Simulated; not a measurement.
# TiCH₂+ (doublet): PBE, r2SCAN, PBE0, B3LYP, wB97X-V, wB97M-V, B2PLYP over vertical gaps between states and displaced geometries, def2-SVP, part 2 of 3

Gaussian basis; def2-SVP, all electrons in the functionals, frozen cores in the correlation of double hybrids and RPA. Earlier steps stand in the parts before.

## 14. B3LYP, charge 1, doublet

in.yaml reads:

```yaml
crystal:
  periodic: [false, false, false]
  atoms:
    - {symbol: Ti, position_ang: [0.000000, 0.000000, 0.441460]}
    - {symbol: C, position_ang: [0.000000, 0.000000, -1.419602]}
    - {symbol: H, position_ang: [0.000000, -0.912483, -2.024398]}
    - {symbol: H, position_ang: [0.000000, 0.912483, -2.024398]}
basis:
  gaussian: {orbitals: def2-SVP}
total_charge: 1
magnetization: {spin_polarized: true, initial_magnetization: 1}
hamiltonian: {xc: {name: B3LYP}}
```

The run is started by

```console
$ dft run in.yaml --threads 1 --pin off --events-out ev --progress --plain --max-ram 2393MiB
```

What it wrote (excerpt; [...] marks lines left out):

```text
Functional definition: B3LYP
  name "B3LYP"
  cite "Stephens, Devlin, Chabalowski & Frisch, J. Phys. Chem. 98, 11623 (1994) doi:10.1021/j100096a001"
  cite "Becke, Phys. Rev. A 38, 3098 (1988) doi:10.1103/PhysRevA.38.3098"
  cite "Lee, Yang & Parr, Phys. Rev. B 37, 785 (1988) doi:10.1103/PhysRevB.37.785"
  cite "Vosko, Wilk & Nusair, Can. J. Phys. 58, 1200 (1980) doi:10.1139/p80-159"
[...]
602 factors; integrals over basis functions are off by at most 1.4e-3 eV
[...]
mean field -24171.04344344 eV, -888.2694628248 hartree, gradient 4.9e-6 eV, S^2 0.969481; 7 other end points of the search recorded, 0 dependent functions left out
reference -24171.04367606 eV, -888.2694713734 hartree; 15, 14 occupied and 40, 41 virtual orbitals, 602 factors
Total energy: -24171.04367606 eV, -888.2694713734 hartree
```

Wall time 24 s (1 thread of Arm Neoverse V1, shared host).

From the report: ⟨S²⟩ of the determinant 0.969 (pure doublet: 0.75).

## 15. B3LYP, charge 1, quartet

in.yaml: that of step 14 with these lines changed.

```diff
@@ -10,3 +10,3 @@
 total_charge: 1
-magnetization: {spin_polarized: true, initial_magnetization: 1}
+magnetization: {spin_polarized: true, initial_magnetization: 3}
 hamiltonian: {xc: {name: B3LYP}}
```

Launched as before.

What it wrote (excerpt; [...] marks lines left out):

```text
Functional definition: B3LYP
  name "B3LYP"
  cite "Stephens, Devlin, Chabalowski & Frisch, J. Phys. Chem. 98, 11623 (1994) doi:10.1021/j100096a001"
  cite "Becke, Phys. Rev. A 38, 3098 (1988) doi:10.1103/PhysRevA.38.3098"
  cite "Lee, Yang & Parr, Phys. Rev. B 37, 785 (1988) doi:10.1103/PhysRevB.37.785"
  cite "Vosko, Wilk & Nusair, Can. J. Phys. 58, 1200 (1980) doi:10.1139/p80-159"
[...]
602 factors; integrals over basis functions are off by at most 1.4e-3 eV
[...]
mean field -24170.37949849 eV, -888.2450632980 hartree, gradient 4.4e-6 eV, S^2 3.752407; 6 other end points of the search recorded, 0 dependent functions left out
reference -24170.37971715 eV, -888.2450713334 hartree; 16, 13 occupied and 39, 42 virtual orbitals, 602 factors
Total energy: -24170.37971715 eV, -888.2450713334 hartree
```

Wall time 19 s (1 thread of Arm Neoverse V1, shared host).

From the report: ⟨S²⟩ of the determinant 3.752 (pure quartet: 3.75).

From charge 1, doublet: +15.3 kcal/mol.

## 16. B3LYP, displaced geometry v1

in.yaml reads:

```yaml
crystal:
  periodic: [false, false, false]
  atoms:
    - {symbol: Ti, position_ang: [0.000300, 0.002749, 0.444890]}
    - {symbol: C, position_ang: [-0.000533, -0.013393, -1.427325]}
    - {symbol: H, position_ang: [0.047431, -0.866566, -2.074734]}
    - {symbol: H, position_ang: [-0.055346, 0.895586, -2.044932]}
basis:
  gaussian: {orbitals: def2-SVP}
total_charge: 1
magnetization: {spin_polarized: true, initial_magnetization: 1}
hamiltonian: {xc: {name: B3LYP}}
```

The command is unchanged.

What it wrote (excerpt; [...] marks lines left out):

```text
Functional definition: B3LYP
  name "B3LYP"
  cite "Stephens, Devlin, Chabalowski & Frisch, J. Phys. Chem. 98, 11623 (1994) doi:10.1021/j100096a001"
  cite "Becke, Phys. Rev. A 38, 3098 (1988) doi:10.1103/PhysRevA.38.3098"
  cite "Lee, Yang & Parr, Phys. Rev. B 37, 785 (1988) doi:10.1103/PhysRevB.37.785"
  cite "Vosko, Wilk & Nusair, Can. J. Phys. 58, 1200 (1980) doi:10.1139/p80-159"
[...]
600 factors; integrals over basis functions are off by at most 1.6e-3 eV
[...]
mean field -24171.01397359 eV, -888.2683798279 hartree, gradient 8.5e-6 eV, S^2 1.000043; 6 other end points of the search recorded, 0 dependent functions left out
reference -24171.01420853 eV, -888.2683884616 hartree; 15, 14 occupied and 40, 41 virtual orbitals, 600 factors
Total energy: -24171.01420853 eV, -888.2683884616 hartree
```

Run time: 13 s. Hardware: 1 thread of Arm Neoverse V1, shared host.

From the report: ⟨S²⟩ of the determinant 1.000 (pure doublet: 0.75).

From charge 1, doublet: +0.7 kcal/mol.

## 17. B3LYP, displaced geometry v2

in.yaml reads:

```yaml
crystal:
  periodic: [false, false, false]
  atoms:
    - {symbol: Ti, position_ang: [0.033516, 0.000058, 0.438802]}
    - {symbol: C, position_ang: [-0.131359, 0.008432, -1.410666]}
    - {symbol: H, position_ang: [-0.054738, -0.936475, -2.023642]}
    - {symbol: H, position_ang: [0.028370, 0.833222, -2.005428]}
basis:
  gaussian: {orbitals: def2-SVP}
total_charge: 1
magnetization: {spin_polarized: true, initial_magnetization: 1}
hamiltonian: {xc: {name: B3LYP}}
```

The command is unchanged.

What it wrote (excerpt; [...] marks lines left out):

```text
Functional definition: B3LYP
  name "B3LYP"
  cite "Stephens, Devlin, Chabalowski & Frisch, J. Phys. Chem. 98, 11623 (1994) doi:10.1021/j100096a001"
  cite "Becke, Phys. Rev. A 38, 3098 (1988) doi:10.1103/PhysRevA.38.3098"
  cite "Lee, Yang & Parr, Phys. Rev. B 37, 785 (1988) doi:10.1103/PhysRevB.37.785"
  cite "Vosko, Wilk & Nusair, Can. J. Phys. 58, 1200 (1980) doi:10.1139/p80-159"
[...]
600 factors; integrals over basis functions are off by at most 1.3e-3 eV
[...]
mean field -24170.88574168 eV, -888.2636673919 hartree, gradient 4.1e-6 eV, S^2 0.971858; 6 other end points of the search recorded, 0 dependent functions left out
reference -24170.88597183 eV, -888.2636758497 hartree; 15, 14 occupied and 40, 41 virtual orbitals, 600 factors
Total energy: -24170.88597183 eV, -888.2636758497 hartree
```

Run time: 15 s. Hardware: 1 thread of Arm Neoverse V1, shared host.

From the report: ⟨S²⟩ of the determinant 0.972 (pure doublet: 0.75).

From charge 1, doublet: +3.6 kcal/mol.

## 18. wB97X-V, charge 1, doublet

in.yaml reads:

```yaml
crystal:
  periodic: [false, false, false]
  atoms:
    - {symbol: Ti, position_ang: [0.000000, 0.000000, 0.441460]}
    - {symbol: C, position_ang: [0.000000, 0.000000, -1.419602]}
    - {symbol: H, position_ang: [0.000000, -0.912483, -2.024398]}
    - {symbol: H, position_ang: [0.000000, 0.912483, -2.024398]}
basis:
  gaussian: {orbitals: def2-SVP}
total_charge: 1
magnetization: {spin_polarized: true, initial_magnetization: 1}
hamiltonian: {xc: {name: wB97X-V}}
```

Launched as before.

What it wrote (excerpt; [...] marks lines left out):

```text
Functional definition: wB97X-V
  name "wB97X-V"
  cite "Mardirossian & Head-Gordon, Phys. Chem. Chem. Phys. 16, 9904 (2014) doi:10.1039/C3CP54374A"
  cite "Becke, J. Chem. Phys. 107, 8554 (1997) doi:10.1063/1.475007"
  cite "Vydrov & Van Voorhis, J. Chem. Phys. 133, 244103 (2010) doi:10.1063/1.3521275"
[...]
      + integral(e_c_pw_opposite_spin*poly(b97_u_opposite, cos0, cos1)) + vv10(b, c)
602 factors; integrals over basis functions are off by at most 1.4e-3 eV
135 factors; integrals over basis functions are off by at most 2.9e-4 eV
[...]
mean field -24166.76724734 eV, -888.1123155167 hartree, gradient 5.9e-6 eV, S^2 1.104495; 4 other end points of the search recorded, 0 dependent functions left out
reference -24166.76724572 eV, -888.1123154571 hartree; 15, 14 occupied and 40, 41 virtual orbitals, 602 factors
Total energy: -24166.76724572 eV, -888.1123154571 hartree
```

Run time: 26 s. Hardware: 1 thread of Arm Neoverse V1, shared host.

From the report: ⟨S²⟩ of the determinant 1.104 (pure doublet: 0.75).

## 19. wB97X-V, displaced geometry v1

in.yaml reads:

```yaml
crystal:
  periodic: [false, false, false]
  atoms:
    - {symbol: Ti, position_ang: [0.000300, 0.002749, 0.444890]}
    - {symbol: C, position_ang: [-0.000533, -0.013393, -1.427325]}
    - {symbol: H, position_ang: [0.047431, -0.866566, -2.074734]}
    - {symbol: H, position_ang: [-0.055346, 0.895586, -2.044932]}
basis:
  gaussian: {orbitals: def2-SVP}
total_charge: 1
magnetization: {spin_polarized: true, initial_magnetization: 1}
hamiltonian: {xc: {name: wB97X-V}}
```

The command is unchanged.

What it wrote (excerpt; [...] marks lines left out):

```text
Functional definition: wB97X-V
  name "wB97X-V"
  cite "Mardirossian & Head-Gordon, Phys. Chem. Chem. Phys. 16, 9904 (2014) doi:10.1039/C3CP54374A"
  cite "Becke, J. Chem. Phys. 107, 8554 (1997) doi:10.1063/1.475007"
  cite "Vydrov & Van Voorhis, J. Chem. Phys. 133, 244103 (2010) doi:10.1063/1.3521275"
[...]
      + integral(e_c_pw_opposite_spin*poly(b97_u_opposite, cos0, cos1)) + vv10(b, c)
600 factors; integrals over basis functions are off by at most 1.6e-3 eV
135 factors; integrals over basis functions are off by at most 2.9e-4 eV
[...]
mean field -24166.74644829 eV, -888.1115511656 hartree, gradient 8.6e-6 eV, S^2 1.137889; 6 other end points of the search recorded, 0 dependent functions left out
reference -24166.74644664 eV, -888.1115511050 hartree; 15, 14 occupied and 40, 41 virtual orbitals, 600 factors
Total energy: -24166.74644664 eV, -888.1115511050 hartree
```

Run time: 34 s. Hardware: 1 thread of Arm Neoverse V1, shared host.

From the report: ⟨S²⟩ of the determinant 1.138 (pure doublet: 0.75).

From charge 1, doublet: +0.5 kcal/mol.

## 20. wB97M-V, charge 1, doublet

in.yaml reads:

```yaml
crystal:
  periodic: [false, false, false]
  atoms:
    - {symbol: Ti, position_ang: [0.000000, 0.000000, 0.441460]}
    - {symbol: C, position_ang: [0.000000, 0.000000, -1.419602]}
    - {symbol: H, position_ang: [0.000000, -0.912483, -2.024398]}
    - {symbol: H, position_ang: [0.000000, 0.912483, -2.024398]}
basis:
  gaussian: {orbitals: def2-SVP}
total_charge: 1
magnetization: {spin_polarized: true, initial_magnetization: 1}
hamiltonian: {xc: {name: wB97M-V}}
output: {orbitals: {seedname: orbitals}}
```

The command is unchanged.

What it wrote (excerpt; [...] marks lines left out):

```text
Functional definition: wB97M-V
  name "wB97M-V"
  cite "Mardirossian & Head-Gordon, J. Chem. Phys. 144, 214110 (2016) doi:10.1063/1.4952647"
  cite "Becke, J. Chem. Phys. 107, 8554 (1997) doi:10.1063/1.475007"
  cite "Vydrov & Van Voorhis, J. Chem. Phys. 133, 244103 (2010) doi:10.1063/1.3521275"
  # Of w^i u^j: cxij and so on, Table III.
[...]
  gx(w, u) = 1 - cx + cx01*u + cx10*w
[...]
602 factors; integrals over basis functions are off by at most 1.4e-3 eV
135 factors; integrals over basis functions are off by at most 2.9e-4 eV
[...]
mean field -24168.29335573 eV, -888.1683989656 hartree, gradient 2.4e-6 eV, S^2 1.059241; 4 other end points of the search recorded, 0 dependent functions left out
reference -24168.29340270 eV, -888.1684006916 hartree; 15, 14 occupied and 40, 41 virtual orbitals, 602 factors
Total energy: -24168.29340270 eV, -888.1684006916 hartree
```

Run time: 45 s. Hardware: 1 thread of Arm Neoverse V1, shared host; peak memory 0.28 GiB.

From the report: ⟨S²⟩ of the determinant 1.059 (pure doublet: 0.75).

## 21. wB97M-V, charge 1, quartet

in.yaml: that of step 20 with these lines changed.

```diff
@@ -10,4 +10,4 @@
 total_charge: 1
-magnetization: {spin_polarized: true, initial_magnetization: 1}
+magnetization: {spin_polarized: true, initial_magnetization: 3}
 hamiltonian: {xc: {name: wB97M-V}}
-output: {orbitals: {seedname: orbitals}}
+output: {forces: true, orbitals: {seedname: orbitals}}
```

Launched as before.

What it wrote:

```text
Functional definition: wB97M-V
  name "wB97M-V"
  cite "Mardirossian & Head-Gordon, J. Chem. Phys. 144, 214110 (2016) doi:10.1063/1.4952647"
  cite "Becke, J. Chem. Phys. 107, 8554 (1997) doi:10.1063/1.475007"
  cite "Vydrov & Van Voorhis, J. Chem. Phys. 133, 244103 (2010) doi:10.1063/1.3521275"
  # Of w^i u^j: cxij and so on, Table III.
  parameter omega = 0.3/bohr
  parameter cx = 0.15
  parameter cx01 = 1.007
  parameter cx10 = 0.259
  parameter css00 = 0.443
  parameter css04 = -1.437
  parameter css10 = -4.535
  parameter css20 = -3.390
  parameter css43 = 4.278
  parameter cos00 = 1.000
  parameter cos10 = 1.358
  parameter cos20 = 2.924
  parameter cos21 = -8.812
  parameter cos60 = -1.390
  parameter cos61 = 9.142
  parameter b = 6.0
  parameter c = 0.01
  gx(w, u) = 1 - cx + cx01*u + cx10*w
  gss(w, u) = css00 + css04*u^4 + css10*w + css20*w^2 + css43*w^4*u^3
  gos(w, u) = cos00 + cos10*w + (cos20 + cos21*u)*w^2 + (cos60 + cos61*u)*w^6
  exchange = spin_sum(e_x_unif_sr(omega)*gx(b97_w, b97_u_x)) + cx*exact_x_sr(omega) + exact_x_lr(omega)
  correlation = spin_sum(e_c_pw_mod_same_spin*gss(b97_w, b97_u_same))
      + integral(e_c_pw_mod_opposite_spin*gos(b97_w_opposite, b97_u_opposite)) + vv10(b, c)
602 factors; integrals over basis functions are off by at most 1.4e-3 eV
135 factors; integrals over basis functions are off by at most 2.9e-4 eV
mean field evaluation 1: about -24158.3365 eV, gradient 3.9e1 eV
mean field evaluation 2: about -24153.5129 eV, gradient 4.9e1 eV
mean field evaluation 4: about -24166.7915 eV, gradient 1.8e0 eV
mean field evaluation 8: about -24166.9321 eV, gradient 8.7e-1 eV
mean field evaluation 16: about -24167.6963 eV, gradient 7.1e-2 eV
mean field evaluation 32: about -24167.6976 eV, gradient 2.2e-2 eV
mean field evaluation 64: about -24167.6938 eV, gradient 3.0e-1 eV
mean field -24167.69759966 eV, -888.1465053338 hartree, gradient 3.3e-6 eV, S^2 3.751942; 6 other end points of the search recorded, 0 dependent functions left out
the calculation of the forces begins
reference -24167.69764746 eV, -888.1465070905 hartree; 16, 13 occupied and 39, 42 virtual orbitals, 602 factors
WARN: the results are in doubt because the forces break the atoms' symmetry
Total energy: -24167.69764746 eV, -888.1465070905 hartree
Atom 0 at     0.000000     0.000000     0.441460 Å, force     0.000000    -0.079029     3.738717 eV/Å
Atom 1 at     0.000000     0.000000    -1.419602 Å, force     0.000000     0.196150    -2.930223 eV/Å
Atom 2 at     0.000000    -0.912483    -2.024398 Å, force     0.000000    -0.153935    -0.362469 eV/Å
Atom 3 at     0.000000     0.912483    -2.024398 Å, force    -0.000000     0.036814    -0.446025 eV/Å
Dipole moment:     0.000000     0.039196     0.758955 e Å
In doubt: the forces break the atoms' symmetry
```

Wall time 75 s (1 thread of Arm Neoverse V1, shared host); peak memory 0.28 GiB.

From the report: ⟨S²⟩ of the determinant 3.752 (pure quartet: 3.75). The program marks this result as in doubt; its last lines say why.

From charge 1, doublet: +13.7 kcal/mol.

## 22. wB97M-V, displaced geometry v1

in.yaml reads:

```yaml
crystal:
  periodic: [false, false, false]
  atoms:
    - {symbol: Ti, position_ang: [0.000300, 0.002749, 0.444890]}
    - {symbol: C, position_ang: [-0.000533, -0.013393, -1.427325]}
    - {symbol: H, position_ang: [0.047431, -0.866566, -2.074734]}
    - {symbol: H, position_ang: [-0.055346, 0.895586, -2.044932]}
basis:
  gaussian: {orbitals: def2-SVP}
total_charge: 1
magnetization: {spin_polarized: true, initial_magnetization: 1}
hamiltonian: {xc: {name: wB97M-V}}
output: {forces: true, orbitals: {seedname: orbitals}}
```

Launched as before.

What it wrote:

```text
Functional definition: wB97M-V
  name "wB97M-V"
  cite "Mardirossian & Head-Gordon, J. Chem. Phys. 144, 214110 (2016) doi:10.1063/1.4952647"
  cite "Becke, J. Chem. Phys. 107, 8554 (1997) doi:10.1063/1.475007"
  cite "Vydrov & Van Voorhis, J. Chem. Phys. 133, 244103 (2010) doi:10.1063/1.3521275"
  # Of w^i u^j: cxij and so on, Table III.
  parameter omega = 0.3/bohr
  parameter cx = 0.15
  parameter cx01 = 1.007
  parameter cx10 = 0.259
  parameter css00 = 0.443
  parameter css04 = -1.437
  parameter css10 = -4.535
  parameter css20 = -3.390
  parameter css43 = 4.278
  parameter cos00 = 1.000
  parameter cos10 = 1.358
  parameter cos20 = 2.924
  parameter cos21 = -8.812
  parameter cos60 = -1.390
  parameter cos61 = 9.142
  parameter b = 6.0
  parameter c = 0.01
  gx(w, u) = 1 - cx + cx01*u + cx10*w
  gss(w, u) = css00 + css04*u^4 + css10*w + css20*w^2 + css43*w^4*u^3
  gos(w, u) = cos00 + cos10*w + (cos20 + cos21*u)*w^2 + (cos60 + cos61*u)*w^6
  exchange = spin_sum(e_x_unif_sr(omega)*gx(b97_w, b97_u_x)) + cx*exact_x_sr(omega) + exact_x_lr(omega)
  correlation = spin_sum(e_c_pw_mod_same_spin*gss(b97_w, b97_u_same))
      + integral(e_c_pw_mod_opposite_spin*gos(b97_w_opposite, b97_u_opposite)) + vv10(b, c)
600 factors; integrals over basis functions are off by at most 1.6e-3 eV
135 factors; integrals over basis functions are off by at most 2.9e-4 eV
mean field evaluation 1: about -24142.3368 eV, gradient 6.3e1 eV
mean field evaluation 2: about -23752.6033 eV, gradient 2.1e2 eV
mean field evaluation 4: about -24166.3143 eV, gradient 1.2e1 eV
mean field evaluation 8: about -24167.4037 eV, gradient 1.4e0 eV
mean field evaluation 16: about -24168.2711 eV, gradient 2.3e-1 eV
mean field evaluation 32: about -24168.2717 eV, gradient 1.1e-7 eV
mean field -24168.27172619 eV, -888.1676040944 hartree, gradient 1.1e-7 eV, S^2 1.093973; 6 other end points of the search recorded, 0 dependent functions left out
the calculation of the forces begins
reference -24168.27177373 eV, -888.1676058416 hartree; 15, 14 occupied and 40, 41 virtual orbitals, 600 factors
Total energy: -24168.27177373 eV, -888.1676058416 hartree
Atom 0 at     0.000300     0.002749     0.444890 Å, force     0.000138     0.011937    -0.201616 eV/Å
Atom 1 at    -0.000533    -0.013393    -1.427325 Å, force    -0.047271     0.766398     0.671095 eV/Å
Atom 2 at     0.047431    -0.866566    -2.074734 Å, force     0.058694    -1.004647    -0.546488 eV/Å
Atom 3 at    -0.055346     0.895586    -2.044932 Å, force    -0.011560     0.226312     0.077009 eV/Å
Dipole moment:    -0.000381     0.013241     0.955144 e Å
```

It took 83 s on 1 thread of Arm Neoverse V1, shared host; peak memory 0.28 GiB.

From the report: ⟨S²⟩ of the determinant 1.094 (pure doublet: 0.75).

From charge 1, doublet: +0.5 kcal/mol.

## 23. wB97M-V, displaced geometry v2

in.yaml reads:

```yaml
crystal:
  periodic: [false, false, false]
  atoms:
    - {symbol: Ti, position_ang: [0.033516, 0.000058, 0.438802]}
    - {symbol: C, position_ang: [-0.131359, 0.008432, -1.410666]}
    - {symbol: H, position_ang: [-0.054738, -0.936475, -2.023642]}
    - {symbol: H, position_ang: [0.028370, 0.833222, -2.005428]}
basis:
  gaussian: {orbitals: def2-SVP}
total_charge: 1
magnetization: {spin_polarized: true, initial_magnetization: 1}
hamiltonian: {xc: {name: wB97M-V}}
output: {orbitals: {seedname: orbitals}}
```

Same command.

What it wrote (excerpt; [...] marks lines left out):

```text
Functional definition: wB97M-V
  name "wB97M-V"
  cite "Mardirossian & Head-Gordon, J. Chem. Phys. 144, 214110 (2016) doi:10.1063/1.4952647"
  cite "Becke, J. Chem. Phys. 107, 8554 (1997) doi:10.1063/1.475007"
  cite "Vydrov & Van Voorhis, J. Chem. Phys. 133, 244103 (2010) doi:10.1063/1.3521275"
  # Of w^i u^j: cxij and so on, Table III.
[...]
  gx(w, u) = 1 - cx + cx01*u + cx10*w
[...]
600 factors; integrals over basis functions are off by at most 1.3e-3 eV
135 factors; integrals over basis functions are off by at most 2.9e-4 eV
[...]
mean field -24168.13882201 eV, -888.1627199562 hartree, gradient 6.6e-6 eV, S^2 1.060854; 6 other end points of the search recorded, 0 dependent functions left out
reference -24168.13886851 eV, -888.1627216648 hartree; 15, 14 occupied and 40, 41 virtual orbitals, 600 factors
Total energy: -24168.13886851 eV, -888.1627216648 hartree
```

Wall time 54 s (1 thread of Arm Neoverse V1, shared host); peak memory 0.28 GiB.

From the report: ⟨S²⟩ of the determinant 1.061 (pure doublet: 0.75).

From charge 1, doublet: +3.6 kcal/mol.

## 24. B2PLYP, charge 1, doublet

in.yaml reads:

```yaml
crystal:
  periodic: [false, false, false]
  atoms:
    - {symbol: Ti, position_ang: [0.000000, 0.000000, 0.441460]}
    - {symbol: C, position_ang: [0.000000, 0.000000, -1.419602]}
    - {symbol: H, position_ang: [0.000000, -0.912483, -2.024398]}
    - {symbol: H, position_ang: [0.000000, 0.912483, -2.024398]}
basis:
  gaussian: {orbitals: def2-SVP}
total_charge: 1
magnetization: {spin_polarized: true, initial_magnetization: 1}
hamiltonian: {xc: {name: B2PLYP}}
correlation: {electrons: outside_noble_gas}
```

Launched as before.

What it wrote (excerpt; [...] marks lines left out):

```text
Functional definition: B2PLYP
  name "B2PLYP"
  cite "Grimme, J. Chem. Phys. 124, 034108 (2006) doi:10.1063/1.2148954"
  cite "Becke, Phys. Rev. A 38, 3098 (1988) doi:10.1103/PhysRevA.38.3098"
  cite "Lee, Yang & Parr, Phys. Rev. B 37, 785 (1988) doi:10.1103/PhysRevB.37.785"
[...]
602 factors; integrals over basis functions are off by at most 1.4e-3 eV
[...]
mean field -24160.59888909 eV, -887.8856325318 hartree, gradient 4.2e-8 eV, S^2 1.378354; 18 other end points of the search recorded, 0 dependent functions left out
10 core orbitals not correlated: weight in the atoms' cores, before any rotation towards them, 0.997 or more for the frozen orbitals, at most 0.001 for the correlated occupied ones
reference -24160.59904014 eV, -887.8856380828 hartree; 5, 4 occupied and 40, 41 virtual orbitals, 602 factors
second order -5.93850478 eV of doubles, -0.00000000 eV of singles
Total energy: -24162.20243643 eV, -887.9445618097 hartree
```

Wall time 59 s (1 thread of Arm Neoverse V1, shared host).

From the report: ⟨S²⟩ of the determinant 1.378 (pure doublet: 0.75). The determinant of B2PLYP (⟨S²⟩ 1.38) is far from a pure spin state, so its energy mixes those of several spin states; that is harmless only where they are near-degenerate.

[end of part 2 of 3]
